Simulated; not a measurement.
# GdBi (Fm-3m): seeking the equilibrium cell

Aim: the volume at which the pressure of GdBi (Fm-3m) vanishes.

Program: an electronic-structure code. Level of theory: DFT PBE+U (U_eff = 6 eV on Gd 4f), scalar-relativistic, plane waves, PAW. These are calculated values, not measurements.

### 1 The system as given

Symmetry: Fm-3m, No. 225, cubic system. Conventional cell: a = 6.388 Å, b = 6.388 Å, c = 6.388 Å, α = 90.00°, β = 90.00°, γ = 90.00°. Gd (site symmetry m-3m) is surrounded by 6 Bi at 3.19 Å. Around Bi (site symmetry m-3m) lie 6 Gd at 3.19 Å.

Structure file:

```cif
data_structure
_symmetry_space_group_name_H-M 'P 1'
_symmetry_Int_Tables_number 1
_cell_length_a 4.5172
_cell_length_b 4.5172
_cell_length_c 4.5172
_cell_angle_alpha 60.000
_cell_angle_beta 60.000
_cell_angle_gamma 60.000
_cell_volume 65.18
loop_
_atom_site_label
_atom_site_type_symbol
_atom_site_fract_x
_atom_site_fract_y
_atom_site_fract_z
_atom_site_occupancy
Gd1 Gd 0.00000 0.00000 0.00000 1
Bi1 Bi 0.50000 0.50000 0.50000 1
```

Starting moments: Gd 7.00 μB.

### 2 First run, at the start cell

input.yaml

```yaml
crystal:
  lattice:
    - [0.0, 3.1941487437, 3.1941487437]
    - [3.1941487437, 0.0, 3.1941487437]
    - [3.1941487437, 3.1941487437, 0.0]
  atoms:
    - { symbol: Gd, position: [0.0, 0.0, 0.0], spin: 7.0 }
    - { symbol: Bi, position: [0.5, 0.5, 0.5] }
basis:
  ecutwfc: 420
  ecutrho_ratio: 4
kpoints:
  mp_grid: { grid: [4, 4, 4] }
hamiltonian:
  xc: pbe
  hubbard: { sites: [{ species: Gd, l: f, u_eff: 6.0 }] }
scf:
  occupations: { method: gaussian, width: 0.05 }
output:
  forces: true
  stress: true
  eigenvalues: true
  populations: true
  hubbard: { sites: [{ species: Gd, l: f }] }
magnetization:
  spin_polarized: true
```

Launch:

```sh
$ dft run input.yaml --threads 8 --pin off --max-ram 22528MiB --backend cpu --events-out ev --progress --plain --runs-dir out
```

Output, shortened:

```text
Warning: RAYON_NUM_THREADS=8 ignored (pool sized by the plan → 8); use --threads N
Gd: projections on atomic orbitals take those of the free atom [Kr 4d10] 4f7 5s2 5p6 5d1 6s2, of charge +0.00 (hamiltonian.pseudopotentials.projection_atoms); the dataset's partial waves leave at most 2.5e-4 of an orbital's norm unspanned inside its sphere
Bi: projections on atomic orbitals take those of the free atom [Xe 4f14] 5d10 6s2 6p3, of charge +0.00 (hamiltonian.pseudopotentials.projection_atoms); the dataset's partial waves leave at most 4.7e-5 of an orbital's norm unspanned inside its sphere
[...]
Pseudopotentials: kind: paw
Pseudopotential: Gd, paw, valence charge 18, recommended cutoff 420 eV (normal), Gd.paw
Pseudopotential: Bi, paw, valence charge 15, recommended cutoff 420 eV (normal), Bi.paw
Functional definition: PBE
[...]
Crystal: 2 atoms, lattice volume = 65.177 Å³
Basis set: ecut = 420 eV, 1243 PW (Γ), exchange–correlation on 64×64×64 points (8 copies of the dense FFT grid, shifted against one another)
Bands: 24, of which v1, the nominal top of the filled ones, is band 17 counted from 1 (16 counted from 0)
Symmetry: 48 space group operations
Space group: Fm-3m (ITA 225), of the structure as read, at distance tolerance 4.0e-5 Å
Magnetic group: BNS 225.116 (UNI 1618), of the structure as read, at distance tolerance 4.0e-5 Å
k-points: 8 of 64
[...]
Starting moments: Σ|m| = 7 μB on 1 of 2 sites
[...]
Magnetization: 7.0022 μB (20.0011 up, 12.9989 down)
Absolute magnetization: 7.1943 μB (∫|ρ↑−ρ↓|, with the PAW one-centre terms)
Spin contamination: 0.0136 ħ² per cell (⟨S²⟩ above its minimum at these occupations)
Per-site moments (μB) at R_I (Å): [(7.054539446661349, 1.31758635677625), (-0.06992130859922543, 1.31758635677625)]
Free energy (F): -21730.385547 eV
[...]
E sigma→0 (E₀):  -21730.385451 eV
Entropy (-TS):   -0.000193 eV (-0.097 meV/atom)
Fermi energy:    11.397173 eV
[...]
--- Forces (eV/Å), atoms counted from 1 ---
  atom   1  Gd    -0.00000000    -0.00000000    -0.00000000
  atom   2  Bi     0.00000000     0.00000000     0.00000000
[...]
--- Stress (GPa, compression-positive) ---
        0.361678      -0.000000       0.000000
        0.000000       0.361678       0.000000
        0.000000       0.000000       0.361678
  P = ⅓ Tr σ = 0.3617 GPa (3.617 kbar)
--- Band table (eV; the first three rows and the last of 16) ---
[... band rows left out ...]
[...]
Occupation matrices written to <dir>
--- Löwdin populations: 2 sites ---
  site symbol       q [e]    m [muB]
     0     Gd     17.5160     7.1270
     1     Bi     15.4435    -0.1263
  spilling = 0.001227 (of n_electrons = 33.000000)
--- Occupation matrices: 1 shell (run DFT+U table (all-electron-ortho-atomic); ε = 1.12e-3) ---
  Gd0 f_4F: site group Oh (m-3m)
  Gd0 f_4F up     Tr n = 6.9977  λ = 1.000 1.000 1.000 1.000 1.000 1.000 1.000  [7× z3 0.14 (T1u 0.43) T1u(0.43)]
  Gd0 f_4F dn     Tr n = 0.0223  λ = 0.000 0.002 0.002 0.002 0.005 0.005 0.005  [xyz 1.00 (A2u 1.00) A2u(1.00) | 3× z(x2-y2) 0.33 (T2u 1.00) T2u(1.00) | 3× z3 0.33 (T1u 1.00) T1u(1.00)]
  Tr n, λ and their labels are of the run-group-symmetrised matrices; stabiliser: 48 of 96 elements of G0×{1,Θ} (closed), max defect 4.1e-15 at τ = 2.4e-4
```

Wall time 0.78 s (8 threads of Intel Xeon 6975P-C (Granite Rapids), shared host); peak memory 0.5 GiB.

This gives: volume 32.589 Å³/atom, pressure 0.36 GPa, a metal on this mesh, moments in the atoms' spheres Gd 7.05; Bi -0.07 μB.

### 3 The same volume, run 2

Edit input.yaml of step 2 so:

```diff
@@ -12,3 +12,3 @@
 kpoints:
-  mp_grid: { grid: [4, 4, 4] }
+  mp_grid: { grid: [8, 8, 8] }
 hamiltonian:
@@ -18,2 +18,3 @@
   occupations: { method: gaussian, width: 0.05 }
+  lower_state_search: "off"
 output:
@@ -26 +27,7 @@
   spin_polarized: true
+checkpoint:
+  read: start.run
+  write: ck
+  compress: false
+  write_wavefunctions: false
+  write_every: 100000
```

start.run is the folder with the converged state of an earlier run on this cell.

Launch:

```sh
$ dft run input.yaml --threads 8 --pin off --max-ram 22528MiB --backend cpu --events-out ev --progress --plain --runs-dir out
```

Output:

```text
Warning: RAYON_NUM_THREADS=8 ignored (pool sized by the plan → 8); use --threads N
Gd: projections on atomic orbitals take those of the free atom [Kr 4d10] 4f7 5s2 5p6 5d1 6s2, of charge +0.00 (hamiltonian.pseudopotentials.projection_atoms); the dataset's partial waves leave at most 2.5e-4 of an orbital's norm unspanned inside its sphere
Bi: projections on atomic orbitals take those of the free atom [Xe 4f14] 5d10 6s2 6p3, of charge +0.00 (hamiltonian.pseudopotentials.projection_atoms); the dataset's partial waves leave at most 4.7e-5 of an orbital's norm unspanned inside its sphere
Engine: dft, x86_64-unknown-linux-gnu
[... 4 set-up lines as earlier in the session ...]
  parameter kappa = 0.804
  parameter beta = 0.06672455060314922
  exchange = pbe_x(kappa = kappa, mu = beta*pi^2/3)
  correlation = pbe_c(beta = beta)
Crystal: 2 atoms, lattice volume = 65.177 Å³
Basis set: ecut = 420 eV, 1243 PW (Γ), exchange–correlation on 64×64×64 points (8 copies of the dense FFT grid, shifted against one another)
Bands: 24, of which v1, the nominal top of the filled ones, is band 17 counted from 1 (16 counted from 0)
[... 2 set-up lines as earlier in the session ...]
Magnetic group: BNS 225.116 (UNI 1618), of the structure as read, at distance tolerance 4.0e-5 Å
k-points: 29 of 512
Non-local potential: Gd, projectors of the file, l = 0: 3, l = 1: 2, l = 2: 2, l = 3: 3
Non-local potential: Bi, projectors of the file, l = 0: 2, l = 1: 2, l = 2: 2, l = 3: 2
PAW form: soft (Blöchl's): semilocal exchange-correlation on the pseudo side does not see the compensation charge
PAW one-centre angular grid: Gd, 590 points (default); XC on 64 Gauss nodes
PAW one-centre angular grid: Bi, 590 points (default); XC on 64 Gauss nodes
Initial density: read from a saved state, or passed on in memory by an earlier SCF of this step, an earlier step, the calling program or the single point that the run made first
Stability of the state it starts from, as read at its close in the collinear treatment: not read negative (Ritz values of 1 − χ₀K, real part plus size of imaginary part, from 0.69 to 0.93, by its mixing steps under the symmetry group of the SCF that read it); its run was given moments
Starting moments: Σ|m| = 7 μB on 1 of 2 sites; this step starts from the density that it was given
Initial wavefunctions: pseudopotential atomic-orbital guess
Functional: x = pbe(κ = 0.804, μ = 0.2195149727645171), c = pbe(β = 0.06672455060314922)
iter 1 solved again at ethr=1.06e-6 eV; its pass at ethr=3.10e-3 eV (dr2=3.49e-4 eV) is discarded
SCF iter   1: F=—  HF=-21730.429273 eV  |F-HF|=—  |Δ(HF+E_count)|=         —  Δρ=4.74e-4 (↑4.74e-4 ↓2.31e-4)  dr2=4.23e-4  dr2_m=3.85e-5  M=7.023 μB ∫|m|=7.212 μB  β_m=0.30  ethr=1.06e-6  ⟨swp⟩=3.1  Hψ=9139  notcnv=0
preconditioner: auto → Kerker (q_TF=auto, 2.436 Å⁻¹)  [metal: Δε(μ)=0.040 eV  Ē_g=16.948 eV  σ=0.050 eV  W_gap=0.42  n_scr=14 (ndim 8)  ℏωp=25.6 eV  f_vac=0.000  D(μ)=0.69/eV (n_scr^D=0)]
spin=Collinear: Kerker preconditioning applied to the charge; magnetization (m = ρ↑ − ρ↓) channel mixes plain (no charge-response kernel on spin).
SCF iter   2: F=—  HF=-21730.429289 eV  |F-HF|=—  |Δ(HF+E_count)|=   1.60e-5  Δρ=3.69e-4 (↑3.69e-4 ↓1.72e-4)  dr2=2.55e-4  dr2_m=2.23e-5  M=7.023 μB ∫|m|=7.214 μB  β_m=0.65  ethr=1.06e-6  ⟨swp⟩=1.2  Hψ=1404  notcnv=0
SCF iter   3: F=—  HF=-21730.429325 eV  |F-HF|=—  |Δ(HF+E_count)|=   3.69e-5  Δρ=5.36e-5 (↑5.36e-5 ↓3.39e-5)  dr2=4.96e-6  dr2_m=3.43e-7  M=7.026 μB ∫|m|=7.221 μB  β_m=0.64  ethr=7.73e-7  ⟨swp⟩=2.0  Hψ=1820  notcnv=0
SCF iter   4: F=—  HF=-21730.429332 eV  |F-HF|=—  |Δ(HF+E_count)|=   6.61e-6  Δρ=2.71e-5 (↑2.71e-5 ↓2.07e-5)  dr2=1.12e-6  dr2_m=1.28e-7  M=7.026 μB ∫|m|=7.221 μB  β_m=0.74  ethr=1.50e-8  ⟨swp⟩=2.1  Hψ=2335  notcnv=0
SCF iter   5: F=—  HF=-21730.429333 eV  |F-HF|=—  |Δ(HF+E_count)|=   8.52e-7  Δρ=7.59e-6 (↑7.59e-6 ↓5.94e-6)  dr2=1.82e-7  dr2_m=3.48e-9  M=7.026 μB ∫|m|=7.221 μB  β_m=0.87  ethr=3.40e-9  ⟨swp⟩=2.0  Hψ=1832  notcnv=0
SCF iter   6: F=-21730.429333 eV  HF=-21730.429333 eV  |F-HF|=1.63e-9  |Δ(HF+E_count)|=   7.53e-8  Δρ=2.58e-6 (↑2.13e-6 ↓2.58e-6)  dr2=2.28e-8  dr2_m=4.08e-10  M=7.026 μB ∫|m|=7.221 μB  ethr=3.03e-10  ⟨swp⟩=4.9  Hψ=5518  notcnv=0
SCF 1 converged in 6 iterations: F = -21730.429333 eV  dr2 = 2.28e-8
SCF converged after 6 iterations
Magnetization: 7.0259 μB (20.0129 up, 12.9871 down)
Absolute magnetization: 7.2231 μB (∫|ρ↑−ρ↓|, with the PAW one-centre terms)
Spin contamination: 0.0174 ħ² per cell (⟨S²⟩ above its minimum at these occupations)
Per-site moments (μB) at R_I (Å): [(7.068125182827428, 1.31758635677625), (-0.07511786270175806, 1.31758635677625)]
Free energy (F): -21730.429333 eV
Harris-Foulkes:  -21730.429333 eV  (|F-HF|=1.63e-9)
Internal energy: -21730.428484 eV  (E = F + TS)
E sigma→0 (E₀):  -21730.428908 eV
Entropy (-TS):   -0.000849 eV (-0.425 meV/atom)
Fermi energy:    11.496994 eV
--- Per-component energies (eV) ---
  E_band       = -154.039247
  E_kinetic    = 707.881217
  E_local      = -3671.244028  (includes V_loc(G=0)·N_el)
  E_nonlocal   = 842.574037
  E_hartree    = 1386.577044
  E_xc         = -384.899870
  E_vxc        = -397.925954  (∫ρ·V_xc dr)
  E_hubbard    = 0.071832  (on-site DFT+U / exact-exchange correction)
  E_vhub       = -20.914662  (the Hubbard potential's part of the band-sum identity)
  E_paw        = -17111.336214  (= ΣΔE_a)
  E_vpaw       = -387.568073  (= ΣTr[D̂ρ^β])
  E_aug_tail   = -0.000443  (compensation charges beyond the density's cutoff)
  E_ewald      = -3500.052059
  E_smearing   = -0.000849  (= −TS)
  E_closure    = -0.000000  (closes the sum)
  Σ components = -21730.429333   (vs F -21730.429333, Δ=0.00e0)
--- Forces (eV/Å), atoms counted from 1 ---
  atom   1  Gd    -0.00000000    -0.00000000    -0.00000000
  atom   2  Bi     0.00000000     0.00000000     0.00000000
  max |Σ_I F_I| component: 1.08e-28 eV/Å
--- Stress (GPa, compression-positive) ---
        0.244507      -0.000000       0.000000
        0.000000       0.244507      -0.000000
       -0.000000       0.000000       0.244507
  P = ⅓ Tr σ = 0.2445 GPa (2.445 kbar)
--- Band table (eV; the first three rows and the last of 58) ---
  k-point 0 ↑: bands = ["-34.4468", "-11.7472", "-11.7472", "-11.7472", "-10.4420", "-10.4420", "-10.3877", "-10.3877", "-10.3877", "0.4594", "2.8197", "2.8270", "2.8270", "2.8270", "2.8528", "2.8528", "2.8528", "12.2668", "12.2668", "12.2668", "12.4348", "12.4348", "12.4348", "12.9219"]
  k-point 1 ↑: bands = ["-34.4464", "-11.7618", "-11.7608", "-11.7608", "-10.4266", "-10.4266", "-10.3861", "-10.3861", "-10.3856", "0.5845", "2.8220", "2.8307", "2.8307", "2.8331", "2.8503", "2.8503", "2.8530", "10.7108", "11.3363", "11.3363", "12.5137", "12.5137", "12.6281", "14.1642"]
  k-point 2 ↑: bands = ["-34.4455", "-11.7965", "-11.7924", "-11.7924", "-10.3928", "-10.3928", "-10.3805", "-10.3798", "-10.3798", "0.9097", "2.8271", "2.8390", "2.8390", "2.8449", "2.8449", "2.8534", "2.8570", "9.0296", "10.4012", "10.4012", "12.8273", "12.9350", "12.9350", "15.7609"]
  k-point 28 ↓: bands = ["-31.3320", "-10.5379", "-10.4531", "-10.4045", "-10.4045", "-10.3895", "-9.5376", "-9.5376", "-9.4213", "1.3818", "9.3725", "9.4006", "9.4006", "13.6966", "13.6966", "14.0883", "14.0883", "14.1064", "14.1430", "14.1516", "14.5186", "14.5186", "14.6522", "15.4417"]
Occupation matrices written to <dir>
--- Löwdin populations: 2 sites ---
  site symbol       q [e]    m [muB]
     0     Gd     17.5330     7.1629
     1     Bi     15.4256    -0.1390
  spilling = 0.001253 (of n_electrons = 33.000000)
--- Occupation matrices: 1 shell (run DFT+U table (all-electron-ortho-atomic); ε = 1.63e-4) ---
  Gd0 f_4F: site group Oh (m-3m)
  Gd0 f_4F up     Tr n = 6.9977  λ = 1.000 1.000 1.000 1.000 1.000 1.000 1.000  [3× z3 0.33 (T1u 1.00) T1u(1.00) | 4× z(x2-y2) 0.25 (T2u 0.75) T2u(0.75)]
  Gd0 f_4F dn     Tr n = 0.0217  λ = 0.000 0.002 0.002 0.002 0.005 0.005 0.005  [xyz 1.00 (A2u 1.00) A2u(1.00) | 3× z(x2-y2) 0.33 (T2u 1.00) T2u(1.00) | 3× z3 0.33 (T1u 1.00) T1u(1.00)]
  Tr n, λ and their labels are of the run-group-symmetrised matrices; stabiliser: 48 of 96 elements of G0×{1,Θ} (closed), max defect 4.3e-15 at τ = 3.5e-5
```

Run time: 0.82 s. Hardware: 8 threads of Intel Xeon 6975P-C (Granite Rapids), shared host; peak memory 0.58 GiB.

In short: volume 32.589 Å³/atom, pressure 0.24 GPa, a metal on this mesh, moments in the atoms' spheres Gd 7.07; Bi -0.08 μB.

[end of part 1 of 2]
